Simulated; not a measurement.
# Mg2Cu3Si: a trial structure relaxed

Where does Mg2Cu3Si go from the start given, structure listed in a database for this formula (P6_3/mmc, No. 194)?

Program: an electronic-structure code. Level of theory: DFT PBE, scalar-relativistic, plane waves, PAW. These are calculated values, not measurements.

## (1) The system as given

Symmetry: P6_3/mmc, No. 194, hexagonal system. Conventional cell: a = 4.972 Å, b = 4.972 Å, c = 7.805 Å, α = 90.00°, β = 90.00°, γ = 120.00°. Mg (site symmetry 3m) has 9 Cu at 2.81 to 2.89 Å and 3 Si at 2.91 Å and 4 Mg at 2.94 to 3.03 Å as nearest neighbours. Around Si (site symmetry -3m) lie 6 Cu at 2.43 Å and 6 Mg at 2.91 Å. Cu (site symmetry mm2) has 2 Si at 2.43 Å and 4 Cu at 2.46 to 2.51 Å as nearest neighbours.

Coordinates:

```cif
data_structure
_symmetry_space_group_name_H-M 'P6_3/mmc'
_symmetry_Int_Tables_number 194
_cell_length_a 4.9718
_cell_length_b 4.9718
_cell_length_c 7.8049
_cell_angle_alpha 90.000
_cell_angle_beta 90.000
_cell_angle_gamma 120.000
_cell_volume 167.08
loop_
_atom_site_label
_atom_site_type_symbol
_atom_site_symmetry_multiplicity
_atom_site_Wyckoff_symbol
_atom_site_fract_x
_atom_site_fract_y
_atom_site_fract_z
_atom_site_occupancy
Mg1 Mg 4 f 0.33333 0.66667 0.06134 1
Si1 Si 2 a 0.00000 0.00000 0.00000 1
Cu1 Cu 6 h 0.16855 0.33710 0.75000 1
```

## (2) A first look at the start

File input.yaml:

```yaml
crystal:
  lattice:
    - [4.9717607957, 0.0, 0.0]
    - [-2.4858803978, 4.3056711506, 0.0]
    - [0.0, 0.0, 7.8049063]
  atoms:
    - { symbol: Mg, position: [0.33333333, 0.66666667, 0.06134203] }
    - { symbol: Mg, position: [0.66666667, 0.33333333, 0.56134203] }
    - { symbol: Mg, position: [0.66666667, 0.33333333, 0.93865797] }
    - { symbol: Mg, position: [0.33333333, 0.66666667, 0.43865797] }
    - { symbol: Si, position: [0.0, 0.0, 0.0] }
    - { symbol: Si, position: [0.0, 0.0, 0.5] }
    - { symbol: Cu, position: [0.16854987, 0.33709975, 0.75] }
    - { symbol: Cu, position: [0.83145012, 0.16854987, 0.25] }
    - { symbol: Cu, position: [0.33709975, 0.16854987, 0.25] }
    - { symbol: Cu, position: [0.66290025, 0.83145012, 0.75] }
    - { symbol: Cu, position: [0.16854987, 0.83145012, 0.75] }
    - { symbol: Cu, position: [0.83145012, 0.66290025, 0.25] }
basis:
  ecutwfc: 420
kpoints:
  mp_grid: { grid: [6, 6, 4] }
hamiltonian:
  xc: pbe
scf:
  occupations: { method: gaussian, width: 0.1 }
  lower_state_search: "off"
output:
  forces: true
  stress: true
  eigenvalues: true
```

On the command line:

```sh
$ dft run input.yaml --threads 1 --pin off --max-ram 2560MiB --backend cpu --events-out ev --progress --plain --runs-dir out
```

Standard output, cut to the lines that bear on the results:

```text
[...]
SCF converged after 7 iterations
Free energy (F): -48720.738675 eV
[...]
E sigma→0 (E₀):  -48720.734076 eV
Entropy (-TS):   -0.009198 eV (-0.767 meV/atom)
Fermi energy:    12.388057 eV
[...]
--- Forces (eV/Å), atoms counted from 1 ---
  atom   1  Mg    -0.00000000     0.00000000    -0.01647474
  atom   2  Mg     0.00000000     0.00000000    -0.01647474
  atom   3  Mg     0.00000000    -0.00000000     0.01647474
  atom   4  Mg    -0.00000000    -0.00000000     0.01647474
  atom   5  Si     0.00000000     0.00000000    -0.00000000
  atom   6  Si     0.00000000     0.00000000    -0.00000000
  atom   7  Cu     0.00000000     0.04764556     0.00000000
  atom   8  Cu    -0.04126227     0.02382278     0.00000000
[...]
--- Stress (GPa, compression-positive) ---
        4.086075      -0.000000      -0.000000
        0.000000       4.086075       0.000000
       -0.000000       0.000000       3.272188
  P = ⅓ Tr σ = 3.8148 GPa (38.148 kbar)
--- Band table (eV; the first three rows and the last of 21) ---
[...]
```

Wall time 16 s (1 thread of Arm Neoverse V1, shared host); peak memory 0.57 GiB.

From the probe: pressure 3.8 GPa, largest force 0.05 eV/Å, gap on this mesh none (metal). The gap decides the next run's mesh: 12×12×6 points.

(Part 1 of 3 ends here.)
